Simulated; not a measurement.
# GeH₄ (singlet): correlated methods under varied settings at scale of all distances = 1.304

What do other methods and options give for GeH₄ (singlet) at this geometry, and how long do they take?

Program: an electronic-structure code, Gaussian basis. Level of theory: the settings change from run to run. These are calculated values, not measurements.

19 further runs of the same task are left out: 1 for a mislabelled method, 1 for a known fault of the program, 11 that didn't finish, 6 set aside as unsound or not needed.

### Step 1. The geometry

The geometry derives from a PBE0/def2-TZVP stationary point (not a proven minimum). All distances are scaled together. No spin-orbit coupling is included. The filled d shell of Ge may be among the frozen orbitals whatever the setting's name suggests; the logs give the count.

5 atoms, charge 0, spin multiplicity 1.

Atoms are counted from 1 here; the program's logs count them from 0.

No contacts short enough for the rule that draws bonds.

Geometry (Å):

```mol
GeH4
  3D, bonds by distance, orders not assigned

  5  0  0  0  0  0  0  0  0  0999 V2000
    0.0000    0.0000    0.0000 Ge  0  0
    1.1532    1.1569    1.1554 H   0  0
   -1.1578   -1.1528    1.1549 H   0  0
   -1.1525    1.1534   -1.1595 H   0  0
    1.1572   -1.1575   -1.1508 H   0  0
M  END
```

### Step 2. HF/6-31G

in.yaml reads:

```yaml
crystal:
  periodic: [false, false, false]
  atoms:
    - {symbol: Ge, position_ang: [0.000000, 0.000000, 0.000000]}
    - {symbol: H, position_ang: [1.153158, 1.156907, 1.155405]}
    - {symbol: H, position_ang: [-1.157803, -1.152763, 1.154902]}
    - {symbol: H, position_ang: [-1.152508, 1.153405, -1.159548]}
    - {symbol: H, position_ang: [1.157153, -1.157549, -1.150759]}
basis:
  gaussian: {orbitals: 6-31G}
magnetization: {spin_polarized: true, initial_magnetization: 0}
hamiltonian: {xc: hf}
output: {forces: true, orbitals: {seedname: orbitals}}
```

The run is started by

```sh
> dft run in.yaml --threads 1 --pin off --events-out ev --progress --plain --max-ram 2393MiB
```

Log:

```text
Functional definition: HF
  name "HF"
  cite "Fock, Z. Phys. 61, 126 (1930) doi:10.1007/BF01340294"
  parent pbe
  exchange = exact_x
  correlation = 0
378 factors; integrals over basis functions are off by at most 3.9e-4 eV
mean field evaluation 1: about -56521.9760 eV, gradient 5.0e0 eV
mean field evaluation 2: about -56521.9760 eV, gradient 5.0e0 eV
mean field evaluation 4: about -56522.2581 eV, gradient 8.3e-1 eV
mean field evaluation 8: about -56522.2641 eV, gradient 1.1e-5 eV
mean field evaluation 16: about -56522.2386 eV, gradient 3.0e-1 eV
mean field evaluation 32: about -56514.1213 eV, gradient 1.8e1 eV
mean field -56522.26410045 eV, -2077.1548935250 hartree, gradient 1.2e-5 eV, S^2 0.000000; 0 other end points of the search recorded, 0 dependent functions left out
the calculation of the forces begins
reference -56522.26410045 eV, -2077.1548935250 hartree; 18, 18 occupied and 19, 19 virtual orbitals, 378 factors
Total energy: -56522.26410045 eV, -2077.1548935250 hartree
Atom 0 at     0.000000     0.000000     0.000000 Å, force    -0.000000     0.000000     0.000000 eV/Å
Atom 1 at     1.153158     1.156907     1.155405 Å, force    -1.975478    -1.981901    -1.979328 eV/Å
Atom 2 at    -1.157803    -1.152763     1.154902 Å, force     1.983435     1.974801    -1.978465 eV/Å
Atom 3 at    -1.152508     1.153405    -1.159548 Å, force     1.974365    -1.975901     1.986425 eV/Å
Atom 4 at     1.157153    -1.157549    -1.150759 Å, force    -1.982322     1.983001     1.971368 eV/Å
Dipole moment:     0.000000    -0.000000    -0.000000 e Å
```

It took 0.63 s on 1 thread of Arm Neoverse V1, shared host.

From the report: ⟨S²⟩ of the determinant 0.000 (pure singlet: 0.00).

### Step 3. BCCD/def2-SVPD

Changes to in.yaml since step 2:

```diff
@@ -9,5 +9,7 @@
 basis:
-  gaussian: {orbitals: 6-31G}
-magnetization: {spin_polarized: true, initial_magnetization: 0}
-hamiltonian: {xc: hf}
-output: {forces: true, orbitals: {seedname: orbitals}}
+  gaussian: {orbitals: def2-SVPD}
+magnetization: {spin_polarized: false}
+hamiltonian: {xc: {name: B3LYP}}
+correlation: {method: bccd, electrons: outside_noble_gas}
+accuracy: high
+scf: {omitted_lower_state_checks: [cluster_reference]}
```

Launched as before.

Log:

```text
Functional definition: B3LYP
  name "B3LYP"
  cite "Stephens, Devlin, Chabalowski & Frisch, J. Phys. Chem. 98, 11623 (1994) doi:10.1021/j100096a001"
  cite "Becke, Phys. Rev. A 38, 3098 (1988) doi:10.1103/PhysRevA.38.3098"
  cite "Lee, Yang & Parr, Phys. Rev. B 37, 785 (1988) doi:10.1103/PhysRevB.37.785"
  cite "Vosko, Wilk & Nusair, Can. J. Phys. 58, 1200 (1980) doi:10.1139/p80-159"
  parameter a0 = 0.2
  parameter ax = 0.72
  parameter ac = 0.81
  exchange = (1 - a0 - ax)*slater_x + ax*b88_x + a0*exact_x
  correlation = (1 - ac)*vwn_rpa_c + ac*lyp_c
these checks for a lower state are left out or cut short: cluster_reference
1422 factors; integrals over basis functions are off by at most 3.8e-9 eV
mean field evaluation 1: about -56573.0531 eV, gradient 1.6e1 eV
mean field evaluation 2: about -56573.0630 eV, gradient 1.6e1 eV
mean field evaluation 4: about -56573.4186 eV, gradient 1.0e0 eV
mean field evaluation 8: about -56573.4210 eV, gradient 6.4e-4 eV
mean field evaluation 16: about -56573.4210 eV, gradient 1.7e-8 eV
mean field -56573.42100874 eV, -2079.0348752290 hartree, gradient 1.7e-8 eV, S^2 0.000000; 0 other end points of the search recorded, 0 dependent functions left out
14 core orbitals not correlated: weight in the atoms' cores, before any rotation towards them, 1.000 or more for the frozen orbitals, at most 0.000 for the correlated occupied ones
reference -56524.10955707 eV, -2077.2227128046 hartree; 4, 4 occupied and 52, 52 virtual orbitals, 1422 factors
second order -3.81495354 eV of doubles, -0.32238585 eV of singles
cycle   1  -4.72420865 eV  change   -6.0e-1 eV  update   8.2e-2
cycle   2  -5.01936923 eV  change   -3.0e-1 eV  update   3.4e-2
cycle   3  -5.07478107 eV  change   -5.5e-2 eV  update   1.0e-2
cycle   4  -5.07513862 eV  change   -3.6e-4 eV  update   2.6e-3
cycle   5  -5.07484453 eV  change    2.9e-4 eV  update   7.9e-4
cycle   6  -5.07461536 eV  change    2.3e-4 eV  update   3.2e-4
cycle   7  -5.07453107 eV  change    8.4e-5 eV  update   1.1e-4
cycle   8  -5.07458662 eV  change   -5.6e-5 eV  update   3.4e-5
cycle   9  -5.07456809 eV  change    1.9e-5 eV  update   1.1e-5
cycle  10  -5.07456950 eV  change   -1.4e-6 eV  update   3.2e-6
cycle  11  -5.07457024 eV  change   -7.4e-7 eV  update   7.1e-7
cycle  12  -5.07457019 eV  change    5.7e-8 eV  update   1.7e-7
cycle  13  -5.07457012 eV  change    6.7e-8 eV  update   7.0e-8
cycle  14  -5.07457008 eV  change    4.0e-8 eV  update   3.8e-8
cycle  15  -5.07457008 eV  change    2.2e-9 eV  update   2.6e-8
cycle  16  -5.07456983 eV  change    2.5e-7 eV  update   1.1e-7
cycle  17  -5.07456975 eV  change    7.7e-8 eV  update   4.0e-8
cycle  18  -5.07456971 eV  change    3.7e-8 eV  update   1.4e-8
cycle  19  -5.07456971 eV  change    6.2e-9 eV  update   5.6e-9
cycle  20  -5.07456971 eV  change  -3.9e-10 eV  update   2.5e-9
cycle  21  -5.07456971 eV  change   -1.0e-9 eV  update  8.4e-10
cycle  22  -5.07456971 eV  change  -1.1e-10 eV  update  2.3e-10
Total energy: -56529.18412677 eV, -2077.4091998018 hartree
Checks for a lower state left out: cluster_reference
```

Wall time 6 s (1 thread of Arm Neoverse V1, shared host).

From the report: correlation -5.0746 eV; largest double amplitude 0.07.

### Step 4. BCCD(T) on RHF/def2-SVPD

Changes to in.yaml since step 3:

```diff
@@ -9,7 +9,6 @@
 basis:
-  gaussian: {orbitals: def2-SVPD}
+  gaussian: {orbitals: def2-SVPD, point_charges: [{charge: -1.00, position_ang: [3.843, 0.960, 0.480]}]}
 magnetization: {spin_polarized: false}
-hamiltonian: {xc: {name: B3LYP}}
-correlation: {method: bccd, electrons: outside_noble_gas}
+correlation: {method: bccd_t, electrons: outside_noble_gas}
 accuracy: high
-scf: {omitted_lower_state_checks: [cluster_reference]}
+output: {forces: true}
```

The command is unchanged.

Log:

```text
Functional definition: HF
  name "HF"
  cite "Fock, Z. Phys. 61, 126 (1930) doi:10.1007/BF01340294"
  parent pbe
  exchange = exact_x
  correlation = 0
1422 factors; integrals over basis functions are off by at most 3.8e-9 eV
mean field evaluation 1: about -56524.4815 eV, gradient 9.6e0 eV
mean field evaluation 2: about -56524.4875 eV, gradient 9.6e0 eV
mean field evaluation 4: about -56524.9915 eV, gradient 1.7e0 eV
mean field evaluation 8: about -56525.0002 eV, gradient 3.2e-4 eV
mean field evaluation 16: about -56524.9821 eV, gradient 1.7e0 eV
mean field -56525.00024375 eV, -2077.2554449367 hartree, gradient 9.2e-9 eV, S^2 0.000000; 0 other end points of the search recorded, 0 dependent functions left out
14 core orbitals not correlated: weight in the atoms' cores, before any rotation towards them, 1.000 or more for the frozen orbitals, at most 0.000 for the correlated occupied ones
reference -56525.00024375 eV, -2077.2554449367 hartree; 4, 4 occupied and 52, 52 virtual orbitals, 1422 factors
second order -3.51606371 eV of doubles, -0.00000000 eV of singles
cycle   1  -4.23919391 eV  change   -7.2e-1 eV  update   8.6e-2
cycle   2  -4.61552615 eV  change   -3.8e-1 eV  update   3.8e-2
cycle   3  -4.63290812 eV  change   -1.7e-2 eV  update   7.8e-3
cycle   4  -4.63187253 eV  change    1.0e-3 eV  update   2.3e-3
cycle   5  -4.63166753 eV  change    2.0e-4 eV  update   7.6e-4
cycle   6  -4.63119334 eV  change    4.7e-4 eV  update   2.5e-4
cycle   7  -4.63121267 eV  change   -1.9e-5 eV  update   8.7e-5
cycle   8  -4.63127323 eV  change   -6.1e-5 eV  update   3.9e-5
cycle   9  -4.63123655 eV  change    3.7e-5 eV  update   1.5e-5
cycle  10  -4.63124514 eV  change   -8.6e-6 eV  update   4.7e-6
cycle  11  -4.63124595 eV  change   -8.2e-7 eV  update   1.7e-6
cycle  12  -4.63124691 eV  change   -9.6e-7 eV  update   7.9e-7
cycle  13  -4.63124637 eV  change    5.4e-7 eV  update   3.5e-7
cycle  14  -4.63124614 eV  change    2.3e-7 eV  update   1.1e-7
cycle  15  -4.63124619 eV  change   -4.8e-8 eV  update   5.6e-8
cycle  16  -4.63124621 eV  change   -2.2e-8 eV  update   3.6e-8
cycle  17  -4.63124621 eV  change    2.3e-9 eV  update   2.6e-8
cycle  18  -4.63124616 eV  change    4.5e-8 eV  update   1.5e-7
cycle  19  -4.63124614 eV  change    2.6e-8 eV  update   4.5e-8
cycle  20  -4.63124612 eV  change    1.6e-8 eV  update   1.5e-8
cycle  21  -4.63124612 eV  change    3.8e-9 eV  update   4.9e-9
cycle  22  -4.63124612 eV  change   5.2e-10 eV  update   2.1e-9
cycle  23  -4.63124612 eV  change  -7.7e-10 eV  update   1.0e-9
cycle  24  -4.63124612 eV  change  -5.8e-10 eV  update  5.9e-10
perturbative correction -0.16707025 eV, -0.0061397184 hartree
the calculation of the forces begins
Total energy: -56529.79856012 eV, -2077.4317798108 hartree
Atom 0 at     0.000000     0.000000     0.000000 Å, force     0.692023     0.235912     0.180665 eV/Å
Atom 1 at     1.153158     1.156907     1.155405 Å, force    -1.621714    -1.762937    -1.785413 eV/Å
Atom 2 at    -1.157803    -1.152763     1.154902 Å, force     1.507318     1.582815    -1.689410 eV/Å
Atom 3 at    -1.152508     1.153405    -1.159548 Å, force     1.509853    -1.699321     1.609514 eV/Å
Atom 4 at     1.157153    -1.157549    -1.150759 Å, force    -1.817529     1.651840     1.652353 eV/Å
Dipole moment:     0.471490     0.143249     0.094099 e Å
```

It took 11 s on 1 thread of Arm Neoverse V1, shared host; peak memory 0.41 GiB.

From the report: correlation -4.7983 eV; largest double amplitude 0.07.

### Step 5. CCSD on RHF/6-31G*

Changes to in.yaml since step 4:

```diff
@@ -9,6 +9,5 @@
 basis:
-  gaussian: {orbitals: def2-SVPD, point_charges: [{charge: -1.00, position_ang: [3.843, 0.960, 0.480]}]}
+  gaussian: {orbitals: "6-31G*"}
 magnetization: {spin_polarized: false}
-correlation: {method: bccd_t, electrons: outside_noble_gas}
-accuracy: high
-output: {forces: true}
+hamiltonian: {pseudopotentials: {relativity: none}}
+correlation: {method: ccsd, electrons: outside_noble_gas}
```

The command is unchanged.

Log:

```text
Functional definition: HF
  name "HF"
  cite "Fock, Z. Phys. 61, 126 (1930) doi:10.1007/BF01340294"
  parent pbe
  exchange = exact_x
  correlation = 0
438 factors; integrals over basis functions are off by at most 4.4e-4 eV
mean field evaluation 1: about -56523.4940 eV, gradient 7.9e0 eV
mean field evaluation 2: about -56523.4986 eV, gradient 8.0e0 eV
mean field evaluation 4: about -56523.8770 eV, gradient 1.7e0 eV
mean field evaluation 8: about -56523.8841 eV, gradient 1.5e-4 eV
mean field evaluation 16: about -56523.8838 eV, gradient 2.4e-1 eV
mean field -56523.88412682 eV, -2077.2144283959 hartree, gradient 9.7e-7 eV, S^2 0.000000; 0 other end points of the search recorded, 0 dependent functions left out
14 core orbitals not correlated: weight in the atoms' cores, before any rotation towards them, 1.000 or more for the frozen orbitals, at most 0.000 for the correlated occupied ones
reference -56523.88412682 eV, -2077.2144283959 hartree; 4, 4 occupied and 25, 25 virtual orbitals, 438 factors
second order -2.77316761 eV of doubles, -0.00000000 eV of singles
cycle   1  -3.44932501 eV  change   -6.8e-1 eV  update   9.4e-2
cycle   2  -3.90179494 eV  change   -4.5e-1 eV  update   4.3e-2
cycle   3  -3.91738038 eV  change   -1.6e-2 eV  update   5.5e-3
cycle   4  -3.91872748 eV  change   -1.3e-3 eV  update   1.3e-3
cycle   5  -3.91871529 eV  change    1.2e-5 eV  update   4.6e-4
cycle   6  -3.91842924 eV  change    2.9e-4 eV  update   1.7e-4
cycle   7  -3.91841944 eV  change    9.8e-6 eV  update   6.0e-5
cycle   8  -3.91846707 eV  change   -4.8e-5 eV  update   2.2e-5
cycle   9  -3.91844504 eV  change    2.2e-5 eV  update   5.1e-6
cycle  10  -3.91845252 eV  change   -7.5e-6 eV  update   1.2e-6
Total energy: -56527.80257933 eV, -2077.3584288698 hartree
```

Run time: 0.54 s. Hardware: 1 thread of Arm Neoverse V1, shared host.

From the report: correlation -3.9185 eV; T1 0.018; largest double amplitude 0.09.

### Step 6. CCSDT on UHF/def2-mTZVP

Changes to in.yaml since step 5:

```diff
@@ -9,5 +9,6 @@
 basis:
-  gaussian: {orbitals: "6-31G*"}
-magnetization: {spin_polarized: false}
-hamiltonian: {pseudopotentials: {relativity: none}}
-correlation: {method: ccsd, electrons: outside_noble_gas}
+  gaussian: {orbitals: def2-mTZVP}
+magnetization: {spin_polarized: true, initial_magnetization: 0}
+correlation: {method: ccsdt, electrons: outside_noble_gas}
+accuracy: high
+scf: {lower_state_search: full}
```

Launched as before.

Log:

```text
Functional definition: HF
  name "HF"
  cite "Fock, Z. Phys. 61, 126 (1930) doi:10.1007/BF01340294"
  parent pbe
  exchange = exact_x
  correlation = 0
896 factors; integrals over basis functions are off by at most 4.5e-9 eV
mean field evaluation 1: about -56531.0052 eV, gradient 6.5e0 eV
mean field evaluation 2: about -56531.1286 eV, gradient 6.8e0 eV
mean field evaluation 4: about -56531.5929 eV, gradient 1.3e0 eV
mean field evaluation 8: about -56531.6070 eV, gradient 3.4e-3 eV
mean field evaluation 16: about -56531.3650 eV, gradient 3.4e0 eV
mean field evaluation 32: about -56531.5546 eV, gradient 6.0e-1 eV
mean field -56531.60695821 eV, -2077.4982372147 hartree, gradient 2.2e-8 eV, S^2 0.000000; 4 other end points of the search recorded, 0 dependent functions left out
14 core orbitals not correlated: weight in the atoms' cores, before any rotation towards them, 1.000 or more for the frozen orbitals, at most 0.000 for the correlated occupied ones
reference -56531.60695821 eV, -2077.4982372147 hartree; 4, 4 occupied and 30, 30 virtual orbitals, 896 factors
second order -2.86993259 eV of doubles, -0.00000000 eV of singles
cycle   1  -3.54617725 eV  change   -6.8e-1 eV  update   1.0e-1
cycle   2  -4.12136317 eV  change   -5.8e-1 eV  update   5.1e-2
cycle   3  -4.21476597 eV  change   -9.3e-2 eV  update   1.6e-2
cycle   4  -4.22601754 eV  change   -1.1e-2 eV  update   5.8e-3
cycle   5  -4.22929416 eV  change   -3.3e-3 eV  update   1.9e-3
cycle   6  -4.22783746 eV  change    1.5e-3 eV  update   6.6e-4
cycle   7  -4.22775692 eV  change    8.1e-5 eV  update   2.8e-4
cycle   8  -4.22813238 eV  change   -3.8e-4 eV  update   1.0e-4
cycle   9  -4.22799150 eV  change    1.4e-4 eV  update   3.6e-5
cycle  10  -4.22797344 eV  change    1.8e-5 eV  update   1.4e-5
cycle  11  -4.22798414 eV  change   -1.1e-5 eV  update   4.9e-6
cycle  12  -4.22798426 eV  change   -1.2e-7 eV  update   1.7e-6
cycle  13  -4.22798335 eV  change    9.1e-7 eV  update   7.2e-7
cycle  14  -4.22798266 eV  change    7.0e-7 eV  update   2.3e-7
cycle  15  -4.22798268 eV  change   -2.5e-8 eV  update   8.5e-8
cycle  16  -4.22798269 eV  change   -8.7e-9 eV  update   3.6e-8
cycle  17  -4.22798272 eV  change   -3.3e-8 eV  update   3.2e-8
cycle  18  -4.22798274 eV  change   -1.6e-8 eV  update   1.1e-8
cycle  19  -4.22798274 eV  change   -4.5e-9 eV  update   4.2e-9
cycle  20  -4.22798274 eV  change   6.8e-10 eV  update   1.5e-9
cycle  21  -4.22798274 eV  change   9.8e-10 eV  update  7.1e-10
Total energy: -56535.83494095 eV, -2077.6536127147 hartree
```

Run time: 6.5 s. Hardware: 1 thread of Arm Neoverse V1, shared host.

From the report: ⟨S²⟩ of the determinant 0.000 (pure singlet: 0.00); correlation -4.2280 eV; T1 0.018; largest double amplitude 0.09.

### Step 7. CCSDT(Q)/B on UHF/6-31G

Changes to in.yaml since step 6:

```diff
@@ -9,6 +9,7 @@
 basis:
-  gaussian: {orbitals: def2-mTZVP}
+  gaussian: {orbitals: 6-31G}
 magnetization: {spin_polarized: true, initial_magnetization: 0}
-correlation: {method: ccsdt, electrons: outside_noble_gas}
+correlation: {method: ccsdt_q_b, electrons: outside_noble_gas, diis_vectors: 1}
 accuracy: high
-scf: {lower_state_search: full}
+scf: {lower_state_search: off}
+output: {forces: true}
```

Same command.

Log:

```text
Functional definition: HF
  name "HF"
  cite "Fock, Z. Phys. 61, 126 (1930) doi:10.1007/BF01340294"
  parent pbe
  exchange = exact_x
  correlation = 0
these checks for a lower state are left out or cut short: starts, cluster_reference, orbital_swaps, neighbouring_geometries, increment
653 factors; integrals over basis functions are off by at most 3.6e-9 eV
mean field evaluation 1: about -56521.9522 eV, gradient 5.0e0 eV
mean field evaluation 2: about -56521.9711 eV, gradient 5.0e0 eV
mean field evaluation 4: about -56522.2581 eV, gradient 8.5e-1 eV
mean field evaluation 8: about -56522.2643 eV, gradient 4.8e-4 eV
mean field -56522.26425007 eV, -2077.1548990235 hartree, gradient 1.6e-8 eV, S^2 0.000000; 0 other end points of the search recorded, 0 dependent functions left out
14 core orbitals not correlated: weight in the atoms' cores, before any rotation towards them, 0.999 or more for the frozen orbitals, at most 0.000 for the correlated occupied ones
reference -56522.26425007 eV, -2077.1548990235 hartree; 4, 4 occupied and 19, 19 virtual orbitals, 653 factors
second order -2.26605740 eV of doubles, -0.00000000 eV of singles
cycle   1  -2.91956629 eV  change   -6.5e-1 eV  update   9.7e-2
cycle   2  -3.48997506 eV  change   -5.7e-1 eV  update   5.0e-2
cycle   3  -3.50430411 eV  change   -1.4e-2 eV  update   8.7e-3
cycle   4  -3.51473779 eV  change   -1.0e-2 eV  update   4.2e-3
cycle   5  -3.51738693 eV  change   -2.6e-3 eV  update   1.5e-3
cycle   6  -3.51765695 eV  change   -2.7e-4 eV  update   5.1e-4
cycle   7  -3.51719077 eV  change    4.7e-4 eV  update   2.6e-4
cycle   8  -3.51692680 eV  change    2.6e-4 eV  update   1.2e-4
cycle   9  -3.51677884 eV  change    1.5e-4 eV  update   5.1e-5
cycle  10  -3.51674600 eV  change    3.3e-5 eV  update   2.3e-5
cycle  11  -3.51672769 eV  change    1.8e-5 eV  update   1.2e-5
cycle  12  -3.51672575 eV  change    1.9e-6 eV  update   5.3e-6
cycle  13  -3.51672407 eV  change    1.7e-6 eV  update   2.4e-6
cycle  14  -3.51672433 eV  change   -2.6e-7 eV  update   1.1e-6
cycle  15  -3.51672407 eV  change    2.6e-7 eV  update   5.5e-7
cycle  16  -3.51672403 eV  change    4.0e-8 eV  update   2.8e-7
cycle  17  -3.51672390 eV  change    1.3e-7 eV  update   1.3e-7
cycle  18  -3.51672393 eV  change   -3.5e-8 eV  update   7.3e-8
cycle  19  -3.51672385 eV  change    8.6e-8 eV  update   4.6e-8
cycle  20  -3.51672384 eV  change    6.3e-9 eV  update   3.3e-8
cycle  21  -3.51672376 eV  change    7.7e-8 eV  update   4.0e-8
cycle  22  -3.51672371 eV  change    5.1e-8 eV  update   2.1e-8
cycle  23  -3.51672369 eV  change    2.4e-8 eV  update   8.9e-9
cycle  24  -3.51672369 eV  change    1.1e-9 eV  update   3.0e-9
cycle  25  -3.51672369 eV  change   -1.4e-9 eV  update   1.4e-9
cycle  26  -3.51672369 eV  change   -1.4e-9 eV  update  5.9e-10
cycle  27  -3.51672369 eV  change  -8.5e-10 eV  update  3.1e-10
cycle  28  -3.51672369 eV  change  -4.7e-10 eV  update  1.6e-10
perturbative correction -0.00483965 eV, -0.0001778538 hartree
the calculation of the forces begins
Total energy: -56525.78581341 eV, -2077.2843140892 hartree
Atom 0 at     0.000000     0.000000     0.000000 Å, force    -0.000000     0.000000     0.000000 eV/Å
Atom 1 at     1.153158     1.156907     1.155405 Å, force    -1.468973    -1.473749    -1.471835 eV/Å
Atom 2 at    -1.157803    -1.152763     1.154902 Å, force     1.474890     1.468470    -1.471194 eV/Å
Atom 3 at    -1.152508     1.153405    -1.159548 Å, force     1.468145    -1.469288     1.477113 eV/Å
Atom 4 at     1.157153    -1.157549    -1.150759 Å, force    -1.474062     1.474567     1.465917 eV/Å
Dipole moment:    -0.000000     0.000000     0.000000 e Å
Checks for a lower state left out: starts, cluster_reference, orbital_swaps, neighbouring_geometries, increment
```

It took 23 s on 1 thread of Arm Neoverse V1, shared host; peak memory 0.34 GiB.

From the report: ⟨S²⟩ of the determinant 0.000 (pure singlet: 0.00); correlation -3.5216 eV; T1 0.013; largest double amplitude 0.10.

### Step 8. All runs side by side

Where basis and cores are those of an earlier FCI/6-31G run (-56525.7881 eV), and the state is the same kind, the miss against it is given.

```csv
level,correlated,functions,energy (eV),from FCI (meV),time
HF/6-31G,,37,-56522.2641,3524.0,0.63 s
BCCD/def2-SVPD (on B3LYP orbitals),outside noble gas,70,-56529.1841,,6 s
BCCD(T) on RHF/def2-SVPD (beside a point charge),outside noble gas,70,-56529.7986,,11 s
CCSD on RHF/6-31G*,outside noble gas,43,-56527.8026,,0.54 s
CCSDT on UHF/def2-mTZVP,outside noble gas,48,-56535.8349,,6.5 s
CCSDT(Q)/B on UHF/6-31G,outside noble gas,37,-56525.7858,2.3,23 s
```

### Step 9. Summary of results

| quantity | value |
| --- | --- |
| runs | 6 |
| quickest | CCSD on RHF/6-31G*, 0.54 s |
| slowest | CCSDT(Q)/B on UHF/6-31G, 23 s |

Total energies in different bases, with other cores or another treatment of relativity can't be set against each other. CCSDT(Q)/B on UHF/6-31G took 42 times as long as CCSD on RHF/6-31G*; the jobs differ in more than the method. Hartree-Fock, CASSCF and CASCI lack dynamic correlation by design.
